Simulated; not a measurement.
**LuRu3B2 (P6/mmm): melt, quench and glass**

What does a liquid and a glass of the formula of LuRu3B2 (P6/mmm) look like? Random packing, a short run at 2760 K, a quench and a relaxation.

All numbers below are computed with an electronic-structure code (DFT PBEsol, scalar-relativistic, plane waves, PAW).

2 further runs of the same task are left out: 1 that didn't finish, 1 set aside as unsound or not needed.

## Step 1: Starting point

The cell holds 24 atoms (B8Lu4Ru12): a = 6.898 Å, b = 6.898 Å, c = 6.898 Å, α = 90.00°, β = 90.00°, γ = 90.00°.

The coordinates of this cell stand in the input of its own run.

The host was relaxed before at PBEsol: a = 5.415 Å, b = 5.415 Å, c = 2.991 Å, α = 90.00°, β = 90.00°, γ = 120.00° (conventional cell), 12.662 Å³/atom.

## Step 2: Relaxing the overlaps of the random packing

input.yaml

```yaml
crystal:
  lattice:
    - [6.8977460255, 0.0, 0.0]
    - [0.0, 6.8977460255, 0.0]
    - [0.0, 0.0, 6.8977460255]
  atoms:
    - { symbol: B, position: [0.4436062969, 0.8491607981, 0.3872111708] }
    - { symbol: B, position: [0.8846866211, 0.8506186151, 0.9465509761] }
    - { symbol: B, position: [0.6068404617, 0.3184308124, 0.1587722775] }
    - { symbol: B, position: [0.9652481139, 0.4059917218, 0.9551670542] }
    - { symbol: B, position: [0.203759349, 0.7983555896, 0.8570011193] }
    - { symbol: B, position: [0.964556289, 0.7475128366, 0.5067769127] }
    - { symbol: B, position: [0.2625480291, 0.5598693324, 0.4328620284] }
    - { symbol: B, position: [0.4513431235, 0.4031106451, 0.8742314526] }
    - { symbol: Lu, position: [0.7874106211, 0.6396205991, 0.2194836315] }
    - { symbol: Lu, position: [0.730411015, 0.0071496258, 0.221305267] }
    - { symbol: Lu, position: [0.9884489245, 0.3322622868, 0.5206790981] }
    - { symbol: Lu, position: [0.6116959994, 0.1239871768, 0.7239521894] }
    - { symbol: Ru, position: [0.4567117247, 0.5569110039, 0.0721627027] }
    - { symbol: Ru, position: [0.1894389487, 0.2852638695, 0.7999057057] }
    - { symbol: Ru, position: [0.4001692638, 0.3216538859, 0.2983866979] }
    - { symbol: Ru, position: [0.5799213848, 0.5253091408, 0.7040048376] }
    - { symbol: Ru, position: [0.0757520442, 0.8736470569, 0.3360870256] }
    - { symbol: Ru, position: [0.3366525488, 0.7833743479, 0.6598469563] }
    - { symbol: Ru, position: [0.8715322413, 0.7845028995, 0.7182335839] }
    - { symbol: Ru, position: [0.9831133398, 0.2071916243, 0.0843625091] }
    - { symbol: Ru, position: [0.1257707825, 0.5049272168, 0.2123347809] }
    - { symbol: Ru, position: [0.218411281, 0.9332690938, 0.089684305] }
    - { symbol: Ru, position: [0.2985207678, 0.107261988, 0.5557988973] }
    - { symbol: Ru, position: [0.0518900166, 0.0175604434, 0.8652788955] }
basis:
  ecutwfc: 420
kpoints:
  mp_grid: { grid: [1, 1, 1] }
hamiltonian:
  xc: pbesol
scf:
  occupations: { method: gaussian, width: 0.1 }
  convergence: { dr2_threshold: 0.0001 }
output:
  forces: true
  stress: false
  eigenvalues: true
relax:
  adjacent_minimum: "off"
  f_tol: 0.3
  max_steps: 10
```

Launch:

```bash
$ dft run input.yaml --threads 8 --pin off --max-ram 14336MiB --backend cpu --events-out ev --progress --plain --runs-dir out
```

Standard output:

```text
Warning: scf.convergence.dr2_threshold = 1e-4 eV is looser than this run's default, which is 1e-7 eV or tighter. The error in the forces grows as the threshold's square root, so leave the key out unless less accurate forces are enough
Warning: RAYON_NUM_THREADS=8 ignored (pool sized by the plan → 8); use --threads N
Engine: dft, aarch64-unknown-linux-gnu
Pseudopotentials: kind: paw
Pseudopotential: B, paw, valence charge 3, recommended cutoff 420 eV (normal), B.paw
Pseudopotential: Lu, paw, valence charge 25, recommended cutoff 420 eV (normal), Lu.paw
Pseudopotential: Ru, paw, valence charge 16, recommended cutoff 420 eV (normal), Ru.paw
Functional definition: PBEsol
  exchange = pbesol_x
  correlation = pbesol_c
Crystal: 24 atoms, lattice volume = 328.187 Å³
Basis set: ecut = 420 eV, 6403 PW (Γ), exchange–correlation on 96×96×96 points (8 copies of the dense FFT grid, shifted against one another)
Bands: 190, of which v1, the nominal top of the filled ones, is band 158 counted from 1 (157 counted from 0)
Symmetry: 1 space group operations
Space group: P1 (ITA 1), of the structure as read, at distance tolerance 6.9e-5 Å
k-points: 1
Non-local potential: B, projectors of the file, l = 0: 2, l = 1: 2, l = 2: 1
Non-local potential: Lu, projectors of the file, l = 0: 3, l = 1: 2, l = 2: 2, l = 3: 3
Non-local potential: Ru, projectors of the file, l = 0: 3, l = 1: 2, l = 2: 2, l = 3: 1
PAW form: soft (Blöchl's): semilocal exchange-correlation on the pseudo side does not see the compensation charge
PAW frozen core: B, regenerated for the run's functional, and the local potential with it (the file was generated under x = pbe(κ = 0.804, μ = 0.2195149727645171), c = pbe(β = 0.06672455060314922))
PAW frozen core: Lu, regenerated for the run's functional, and the local potential with it (the file was generated under x = pbe(κ = 0.804, μ = 0.2195149727645171), c = pbe(β = 0.06672455060314922))
PAW frozen core: Ru, regenerated for the run's functional, and the local potential with it (the file was generated under x = pbe(κ = 0.804, μ = 0.2195149727645171), c = pbe(β = 0.06672455060314922))
PAW one-centre angular grid: B, 110 points (default); XC on 64 Gauss nodes
PAW one-centre angular grid: Lu, 590 points (default); XC on 64 Gauss nodes
PAW one-centre angular grid: Ru, 590 points (default); XC on 64 Gauss nodes
Initial density: superposition of atomic densities (neutral atoms: chi_scale 0, normalization atom), corrected by the library's trained network
Initial wavefunctions: pseudopotential atomic-orbital guess
Functional: x = pbesol(κ = 0.804, μ = 0.12345679012345678), c = pbesol(β = 0.046)
SCF iter   1: F=—  HF=-129424.320280 eV  |F-HF|=—  |Δ(HF+E_count)|=         —  Δρ=2.93e-2  dr2=4.45e0  ethr=1.77e-3  ⟨swp⟩=6.0  Hψ=854  notcnv=0  defer=4
preconditioner: auto → Kerker (q_TF=auto, 2.711 Å⁻¹)  [metal: Δε(μ)=0.055 eV  Ē_g=9.043 eV  σ=0.100 eV  W_gap=0.30  n_scr=92 (ndim 8)  ℏωp=29.8 eV  f_vac=0.000  D(μ)=23.65/eV (n_scr^D=250)]
SCF iter   2: F=—  HF=-129423.949060 eV  |F-HF|=—  |Δ(HF+E_count)|=   3.71e-1  Δρ=1.39e-2  dr2=1.09e0  ethr=1.41e-3  ⟨swp⟩=2.0  Hψ=361  notcnv=0  defer=4
SCF iter   3: F=—  HF=-129423.832717 eV  |F-HF|=—  |Δ(HF+E_count)|=   1.16e-1  Δρ=3.57e-3  dr2=8.68e-2  ethr=3.45e-4  ⟨swp⟩=2.0  Hψ=251  notcnv=0  defer=7
SCF iter   4: F=—  HF=-129423.832109 eV  |F-HF|=—  |Δ(HF+E_count)|=   6.08e-4  Δρ=2.85e-3  dr2=3.14e-2  ethr=2.75e-5  ⟨swp⟩=3.0  Hψ=394  notcnv=0  defer=19
SCF iter   5: F=—  HF=-129423.815171 eV  |F-HF|=—  |Δ(HF+E_count)|=   1.69e-2  Δρ=1.26e-3  dr2=8.70e-3  ethr=9.93e-6  ⟨swp⟩=3.0  Hψ=348  notcnv=0  defer=19
SCF iter   6: F=—  HF=-129423.814066 eV  |F-HF|=—  |Δ(HF+E_count)|=   1.11e-3  Δρ=5.04e-4  dr2=1.46e-3  ethr=2.75e-6  ⟨swp⟩=2.0  Hψ=341  notcnv=0  defer=19
SCF iter   7: F=—  HF=-129423.813816 eV  |F-HF|=—  |Δ(HF+E_count)|=   2.49e-4  Δρ=3.43e-4  dr2=4.41e-4  ethr=4.62e-7  ⟨swp⟩=3.0  Hψ=351  notcnv=0  defer=19
SCF iter   8: F=—  HF=-129423.813629 eV  |F-HF|=—  |Δ(HF+E_count)|=   1.87e-4  Δρ=1.85e-4  dr2=1.69e-4  ethr=1.40e-7  ⟨swp⟩=3.0  Hψ=350  notcnv=0  defer=19
SCF iter   9: F=-129423.813578 eV  HF=-129423.813606 eV  |F-HF|=2.78e-5  |Δ(HF+E_count)|=   2.32e-5  Δρ=6.32e-5  dr2=2.63e-5  ethr=3.16e-8  ⟨swp⟩=13.0  Hψ=1371  notcnv=0
SCF 1 converged in 9 iterations: F = -129423.813578 eV  dr2 = 2.63e-5
relax step   1: F+E_penalty+E_count = -129423.81357836 eV  Δ(F+E_penalty+E_count) = +0.000e0 eV  max|allowed force component| = 1.805e1 eV/Å  Δτ_max = 0.0000 Å  (9 SCF iters, accepted)
[... 13 lines left out ...]
relax step   2: F+E_penalty+E_count = -129438.22254328 eV  Δ(F+E_penalty+E_count) = -1.441e1 eV  max|allowed force component| = 8.110e0 eV/Å  Δτ_max = 0.1958 Å  (8 SCF iters, accepted)
[... 25 lines left out ...]
relax step   4: F+E_penalty+E_count = -129454.40778709 eV  Δ(F+E_penalty+E_count) = -5.650e0 eV  max|allowed force component| = 2.464e0 eV/Å  Δτ_max = 0.1948 Å  (9 SCF iters, accepted)
[... 1 line left out ...]
relax step   6: F+E_penalty+E_count = -129460.87457482 eV  Δ(F+E_penalty+E_count) = -2.812e0 eV  max|allowed force component| = 1.550e0 eV/Å  Δτ_max = 0.1950 Å  (9 SCF iters, accepted)
[... 1 line left out ...]
relax step   8: F+E_penalty+E_count = -129464.80314266 eV  Δ(F+E_penalty+E_count) = -1.754e0 eV  max|allowed force component| = 7.696e-1 eV/Å  Δτ_max = 0.1933 Å  (8 SCF iters, accepted)
[... 22 lines left out ...]
relax step  10: F+E_penalty+E_count = -129465.75310279 eV  Δ(F+E_penalty+E_count) = -3.113e-1 eV  max|allowed force component| = 6.971e-1 eV/Å  Δτ_max = 0.1171 Å  (8 SCF iters, accepted)
Step failed. What follows is not a result of the run: it is the report of the last solve that finished, which converged after 8 SCF iterations.
Free energy (F): -129465.753103 eV
Harris-Foulkes:  -129465.753108 eV  (|F-HF|=5.20e-6)
Internal energy: -129465.687603 eV  (E = F + TS)
E sigma→0 (E₀):  -129465.720353 eV
Entropy (-TS):   -0.065500 eV (-2.729 meV/atom)
Fermi energy:    17.839006 eV
--- Per-component energies (eV) ---
  E_band       = -922.008528
  E_kinetic    = 8235.762476
  E_local      = -44823.096427  (includes V_loc(G=0)·N_el)
  E_nonlocal   = 6570.453691
  E_hartree    = 17298.513124
  E_xc         = -3394.108717
  E_vxc        = -4197.315710  (∫ρ·V_xc dr)
  E_paw        = -70424.629527  (= ΣΔE_a)
  E_vpaw       = -1304.799497  (= ΣTr[D̂ρ^β])
  E_aug_tail   = -0.002222  (compensation charges beyond the density's cutoff)
  E_ewald      = -42936.505911
  E_core_change = 7.925910  (= ΣΔE_core)
  E_smearing   = -0.065500  (= −TS)
  E_closure    = -0.000000  (closes the sum)
  Σ components = -129465.753103   (vs F -129465.753103, Δ=0.00e0)
--- Forces (eV/Å), atoms counted from 1 ---
  atom   1  B      0.20783948     0.20478212     0.10845194
  atom   2  B     -0.03523966     0.37669522     0.13431634
  atom   3  B     -0.07909679     0.26352739     0.11869618
  atom   4  B      0.06156150     0.30490531    -0.10027792
  atom   5  B     -0.49106296    -0.26919122    -0.11355574
  atom   6  B     -0.03844361    -0.17217483    -0.21776541
  atom   7  B     -0.38550000    -0.09577956     0.29418009
  atom   8  B     -0.07637169    -0.24822545     0.08849977
  atom   9  Lu     0.15369056    -0.03945887    -0.09751842
  atom  10  Lu    -0.08808125    -0.07110048     0.05383658
  atom  11  Lu    -0.07848109     0.13762000    -0.03294979
  atom  12  Lu     0.09161701     0.16103323    -0.08638329
  atom  13  Ru    -0.04092761    -0.05277568     0.29029521
  atom  14  Ru     0.04368229     0.37170630    -0.03712822
  atom  15  Ru     0.10641028    -0.05980479    -0.08779370
  atom  16  Ru     0.00135352    -0.06876008     0.03607172
  atom  17  Ru     0.15012434    -0.08513143     0.00692766
  atom  18  Ru     0.69708459     0.42108513     0.06190737
  atom  19  Ru    -0.20835051    -0.24635422    -0.12225517
  atom  20  Ru     0.01783725    -0.11749259    -0.03716823
  atom  21  Ru    -0.00894560    -0.26509862     0.06194159
  atom  22  Ru    -0.07207344    -0.08900305    -0.24054389
  atom  23  Ru     0.08803675    -0.10330269    -0.00149146
  atom  24  Ru    -0.01688347    -0.25744010    -0.08060945
  max |Σ_I F_I| component: 3.16e-4 eV/Å
--- Band table (eV) ---
[... 1 line left out ...]
End of that report.
Error: geometry relaxation did not converge after 10 steps: max|allowed force component| = 6.97e-1 eV/Å (threshold 3.0e-1). Raise `relax.max_steps` over both its present limit and 10, loosen `relax.f_tol`, or start from a geometry closer to equilibrium. Where this run's directory can be resumed (`checkpoint.write`), a resume goes on for up to `relax.max_steps` more
```

It took 18 s on 8 threads of Arm Neoverse V1, shared host; peak memory 0.51 GiB.

Relaxation path:

```tsv
step	energy from step 1 (eV/cell)	largest force component (eV/Å)
1	0.0000	18.0514
2	-14.4090	8.1104
3	-24.9440	3.6308
4	-30.5942	2.4636
5	-34.2492	1.7740
6	-37.0610	1.5499
7	-39.2360	1.6296
8	-40.9896	0.7696
9	-41.6283	0.7308
10	-41.9395	0.6971
```

Step 1 is the start. After 10 steps the program gave up without meeting its thresholds.

The atom that moved most is Lu12, by 1.08 Å.

## Step 3: The hot run at 2760 K

input.yaml

```yaml
crystal:
  lattice:
    - [6.8977460255, 0.0, 0.0]
    - [0.0, 6.8977460255, 0.0]
    - [0.0, 0.0, 6.8977460255]
  atoms:
    - { symbol: B, position: [0.3515106226, 0.7852149064, 0.2985982656] }
    - { symbol: B, position: [0.9545642846, 0.8887327799, 1.0683382619] }
    - { symbol: B, position: [0.6595932908, 0.2976312831, 0.0747264393] }
    - { symbol: B, position: [0.9036983932, 0.4721970029, 0.9455316238] }
    - { symbol: B, position: [0.1418358978, 0.737836966, 0.8905061128] }
    - { symbol: B, position: [1.0581620392, 0.6665886194, 0.4963183607] }
    - { symbol: B, position: [0.3191723777, 0.5448002849, 0.4264838092] }
    - { symbol: B, position: [0.5142317486, 0.3696031994, 0.8928113586] }
    - { symbol: Lu, position: [0.7328501196, 0.5928014724, 0.2847446097] }
    - { symbol: Lu, position: [0.6631846089, 0.0345852108, 0.3320974695] }
    - { symbol: Lu, position: [0.9706530184, 0.3162103957, 0.5279083902] }
    - { symbol: Lu, position: [0.6395758823, 0.0249397411, 0.8428321336] }
    - { symbol: Ru, position: [0.4817714349, 0.6529063238, -0.0085645368] }
    - { symbol: Ru, position: [0.2153312103, 0.3975453706, 0.8406140178] }
    - { symbol: Ru, position: [0.3748739067, 0.3065505735, 0.2263446631] }
    - { symbol: Ru, position: [0.5538741186, 0.4683750298, 0.6203848307] }
    - { symbol: Ru, position: [0.0661719058, 0.9345947178, 0.3807166849] }
    - { symbol: Ru, position: [0.312299408, 0.7778519215, 0.636892542] }
    - { symbol: Ru, position: [0.8673530423, 0.6674767356, 0.7364959483] }
    - { symbol: Ru, position: [0.9589241146, 0.2414883056, 0.109722364] }
    - { symbol: Ru, position: [0.1375018733, 0.6170441742, 0.1726230562] }
    - { symbol: Ru, position: [0.253560655, 0.9793400591, 0.0648475601] }
    - { symbol: Ru, position: [0.322751083, 0.1496167003, 0.5632539942] }
    - { symbol: Ru, position: [0.0349943299, 0.0130107719, 0.7758522828] }
basis:
  ecutwfc: 420
kpoints:
  mp_grid: { grid: [1, 1, 1] }
hamiltonian:
  xc: pbesol
scf:
  occupations: { method: gaussian, width: 0.1 }
  convergence: { dr2_threshold: 1.0e-06 }
output:
  forces: true
  stress: true
  eigenvalues: true
md:
  timestep: 2.0
  n_steps: 240
  ensemble: nvt_langevin
  friction: 0.04
  temperature: 2760
  initial_velocities: maxwell_boltzmann
  seed: 963026
```

Launch:

```bash
$ dft run input.yaml --threads 8 --pin off --max-ram 14336MiB --backend cpu --events-out ev --progress --plain --runs-dir out
```

Standard output (excerpt; [...] marks lines left out):

```text
Warning: md: disabling space-group detection — thermal motion breaks the input geometry's symmetry, so no spatial operation reduces the k-mesh or symmetrises the density; time reversal is kept, so that k and −k are solved as one point where they differ and the mesh holds both, and exact [...]
Warning: scf.convergence.dr2_threshold = 1e-6 eV is looser than this run's default, which is 1e-7 eV or tighter. The error in the forces grows as the threshold's square root, so leave the key out unless less accurate forces are enough
Warning: output.stress: scf.convergence.dr2_threshold = 1e-6 eV is looser than the 2.4e-9 eV advised for a printed stress (1e-10 eV for each atom of the cell: 24). What an SCF threshold leaves in a stress goes as its square root, and in the free energy as the threshold itself, and one [...]
Warning: RAYON_NUM_THREADS=8 ignored (pool sized by the plan → 8); use --threads N
[...]
md step     0: t =     0.00 fs  T =  2645.0 K  F+E_penalty+E_count = -129465.75310796 eV  E_kin = 8.205425 eV  P_inst = -4.0571 GPa  (10 SCF iters)
[...]
md step     9: t =    18.00 fs  T =  2443.0 K  F+E_penalty+E_count = -129460.82643452 eV  E_kin = 7.578703 eV  P_inst = 5.2893 GPa  (7 SCF iters)
[...]
md step    18: t =    36.00 fs  T =  3576.7 K  F+E_penalty+E_count = -129460.85046164 eV  E_kin = 11.095773 eV  P_inst = 5.1652 GPa  (7 SCF iters)
[...]
md step    27: t =    54.00 fs  T =  2707.3 K  F+E_penalty+E_count = -129459.74684671 eV  E_kin = 8.398628 eV  P_inst = 4.4785 GPa  (7 SCF iters)
[...]
md step    34: t =    68.00 fs  T =  2754.6 K  F+E_penalty+E_count = -129459.17575180 eV  E_kin = 8.545317 eV  P_inst = 6.7601 GPa  (7 SCF iters)
md step    35: t =    70.00 fs  T =  2996.4 K  F+E_penalty+E_count = -129459.19570808 eV  E_kin = 9.295696 eV  P_inst = 7.0203 GPa  (7 SCF iters)
```

## Step 4: The log goes on: melt, thermostat set to 2760 K

The log, continued (excerpt; [...] marks lines left out):

```text
md step    36: t =    72.00 fs  T =  2957.6 K  F+E_penalty+E_count = -129459.19325280 eV  E_kin = 9.175170 eV  P_inst = 6.9857 GPa  (6 SCF iters)
[...]
md step    67: t =   134.00 fs  T =  2004.6 K  F+E_penalty+E_count = -129461.02885433 eV  E_kin = 6.218837 eV  P_inst = -1.2953 GPa  (7 SCF iters)
[...]
md step   160: t =   320.00 fs  T =  2768.7 K  F+E_penalty+E_count = -129461.17712530 eV  E_kin = 8.589084 eV  P_inst = 4.7005 GPa  (9 SCF iters)
md step   161: t =   322.00 fs  T =  2304.8 K  F+E_penalty+E_count = -129460.87521530 eV  E_kin = 7.149980 eV  P_inst = 5.0394 GPa  (6 SCF iters)
md step   162: t =   324.00 fs  T =  2326.5 K  F+E_penalty+E_count = -129460.53279530 eV  E_kin = 7.217257 eV  P_inst = 5.8987 GPa  (7 SCF iters)
```

## Step 5: More of the same log: melt, thermostat set to 2760 K

The log, continued (excerpt; [...] marks lines left out):

```text
md step   163: t =   326.00 fs  T =  2057.1 K  F+E_penalty+E_count = -129460.27311770 eV  E_kin = 6.381711 eV  P_inst = 6.3068 GPa  (7 SCF iters)
[...]
md step   182: t =   364.00 fs  T =  1946.0 K  F+E_penalty+E_count = -129462.42341427 eV  E_kin = 6.037002 eV  P_inst = 1.1101 GPa  (6 SCF iters)
[...]
  atom   7  B     -0.78796407     3.14204420     3.42588513
  atom   8  B     -1.73291431    -0.24223146    -0.72048962
[...]
--- Stress (GPa, compression-positive) ---
        2.865845       1.866379       2.715324
        1.866380       6.434349      -0.637301
        2.715324      -0.637301      -2.204723
  P = ⅓ Tr σ = 2.3652 GPa (23.652 kbar)
--- Band table (eV) ---
[...]
--- MD trajectory: 240 steps, t = 0.0 → 480.0 fs ---
  final state: T = 3852.9 K   F+E_penalty+E_count = -129459.17819952 eV   E_kin = 11.952573 eV
```

It took 6.1 min on 8 threads of Arm Neoverse V1, shared host; peak memory 0.51 GiB.

## Step 6: What the atoms did

One step in 18; energies are changes from step 0; msd is the mean square displacement from the start, the centre of mass held:

```tsv
time (fs)	T (K)	potential energy change (meV/atom)	pressure (GPa)	msd B (Å²)	msd Ru (Å²)	msd Lu (Å²)
0.0	2645	0.0	-4.1	0.000	0.000	0.000
36.0	3577	204.3	5.2	0.167	0.048	0.016
72.0	2958	273.3	7.0	0.254	0.112	0.030
108.0	1762	256.9	4.4	0.611	0.172	0.041
144.0	2612	164.2	-2.4	0.440	0.189	0.057
180.0	2628	230.1	-1.9	0.358	0.146	0.079
216.0	3599	244.4	4.6	0.328	0.142	0.066
252.0	2608	260.7	5.4	0.706	0.182	0.081
288.0	4156	219.8	8.5	1.458	0.191	0.139
324.0	2326	217.5	5.9	1.266	0.207	0.189
360.0	2506	145.7	2.0	1.374	0.191	0.143
396.0	2657	197.4	-0.1	1.249	0.227	0.140
432.0	2240	222.0	0.9	1.408	0.278	0.224
468.0	2573	253.2	3.8	1.557	0.258	0.171
480.0	3853	274.0	6.3	1.327	0.274	0.150
```

time (fs), T (K) and a bar:
```
      0.0       2645 ##########
     20.0       2155 ##
     42.0       3107 #################
     62.0       2918 ##############
     84.0       3408 ######################
    104.0       2000 
    126.0       2844 #############
    146.0       2549 ########
    166.0       3216 ###################
    188.0       3273 ####################
    208.0       2819 #############
    230.0       3943 ##############################
    250.0       2584 #########
    272.0       2968 ###############
    292.0       3494 #######################
    314.0       2862 #############
    334.0       2172 ###
    354.0       2597 #########
    376.0       3206 ###################
    396.0       2657 ##########
    418.0       2841 #############
    438.0       2902 ##############
    460.0       2286 ####
    480.0       3853 #############################
```

Bonds that form or break, judged by distance (formed within 1.15 times the sum of covalent radii and held on average over 12 fs, broken when stretched by half; pairs already stretched at the start don't count as bonds):

```tsv
time (fs)	bond	event
44.0	B3–B4	forms
98.0	B6–B7	breaks
108.0	B5–B6	forms
128.0	B1–B7	breaks
132.0	B6–B7	forms
140.0	B5–B6	breaks
182.0	B3–B8	breaks
206.0	B1–B7	forms
242.0	B1–B7	breaks
274.0	B1–B7	forms
284.0	B2–B5	breaks
304.0	B6–B7	breaks
308.0	B4–B8	forms
360.0	B6–B7	forms
```

2 more events follow.

Pair distribution over the second half of the run:

```tsv
r (Å)	g Ru–Ru	g B–Ru	g B–B
0.68	0.00	0.00	0.00
0.84	0.00	0.00	0.00
1.00	0.00	0.00	0.00
1.16	0.00	0.00	0.00
1.32	0.00	0.00	0.00
1.48	0.00	0.00	0.30
1.64	0.00	0.03	1.25
1.80	0.00	0.49	1.93
1.96	0.00	1.93	1.72
2.12	0.07	3.74	0.97
2.28	0.32	3.54	0.50
2.44	1.55	2.09	0.63
2.60	2.07	1.30	0.80
2.76	2.52	0.79	0.74
2.92	2.17	0.55	0.95
3.08	1.90	0.34	0.86
3.24	0.72	0.39	1.13
3.40	0.51	0.57	1.31
```

First peaks of g(r) (not always the tallest), and, where a minimum follows, the mean number of second-named atoms round a first-named one up to the next minimum:

```tsv
pair	peak (Å)	height	minimum (Å)	neighbours
Ru–Ru	2.76	2.5	-	-
B–Ru	2.20	3.9	3.16	5.9
B–B	1.80	1.9	2.28	1.0
```

(Continued in part 2 of 4.)
